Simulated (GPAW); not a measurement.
ZrZn: electron localisation function with WC

The system is ZrZn.

```xyz
2
Lattice="3.4356 0.2853 -0.2363 0.2853 3.5441 0.3565 -0.2363 0.3565 2.8345" Properties=species:S:1:pos:R:3 pbc="T T T"
Zr    1.2530    1.8205    1.6957
Zn    0.2530    0.6289    2.6162
```

The cell isn't the ideal one: all atoms moved at random, sigma 0.4 Å a component, cell strained at random, sigma 0.1.

| Item | Value |
| --- | --- |
| Program | GPAW 26.7.0 |
| Task | electron localisation function |
| Functional | WC |
| Potentials or basis | PAW data sets generated in the run's folder for this functional |
| Cutoff | 600 eV |
| Basis | pw |
| k mesh | 8 × 8 × 10 |
| Occupations | fermi-dirac, width 0.05 eV |
| Spin | no spin polarisation |
| Maxiter | 150 |

```json
{
  "Pressure": "69.1 GPa",
  "Largest force": "19.411 eV/Å",
  "Band gap on the k mesh": "none (metal or under the smearing width)"
}
```

Forces on the atoms (eV/Å):
```
Zr   11.346  12.700  -9.315
Zn  -11.346 -12.700   9.315
```

Stress tensor (GPa, compression positive):
```
 51.40  59.33 -44.39
 59.33  83.29 -58.64
-44.39 -58.64  72.52
```

Levels at points of the mesh, in eV from the Fermi level:
| k point | band 10 | band 11 | band 12 | band 13 | band 14 | band 15 |
| --- | --- | --- | --- | --- | --- | --- |
| (0.00, 0.00, 0.00) | -7.75 | -2.49 | -1.34 | 1.54 | 3.69 | 4.09 |
| (0.00, 0.00, 0.50) | -3.80 | -2.61 | -1.10 | 1.00 | 1.34 | 3.16 |
| (0.00, 0.50, 0.00) | -4.91 | -3.62 | -1.43 | 1.68 | 3.17 | 4.16 |
| (0.00, 0.50, 0.50) | -4.59 | -1.55 | -1.06 | 0.78 | 1.56 | 3.76 |
| (0.50, 0.00, 0.00) | -5.60 | -3.17 | -0.93 | 0.41 | 3.54 | 3.78 |
| (0.50, 0.00, 0.50) | -3.78 | -2.18 | 0.11 | 1.01 | 1.50 | 2.92 |
| (0.50, 0.50, 0.00) | -4.59 | -2.38 | -0.70 | 1.07 | 2.85 | 3.55 |
| (0.50, 0.50, 0.50) | -3.98 | -2.96 | -1.02 | 1.81 | 3.44 | 3.76 |

It took 2.4 min on 1 thread of Arm Neoverse V2 (shared host), peak memory 0.35 GiB.

Caveat: the cell as given lies far from equilibrium; so large a pressure means that the cell lies far from this level's equilibrium, or that cutoff or potentials fall short; forces of over 1 eV/Å show positions far from the minimum, so gaps and moduli don't describe the material at rest.
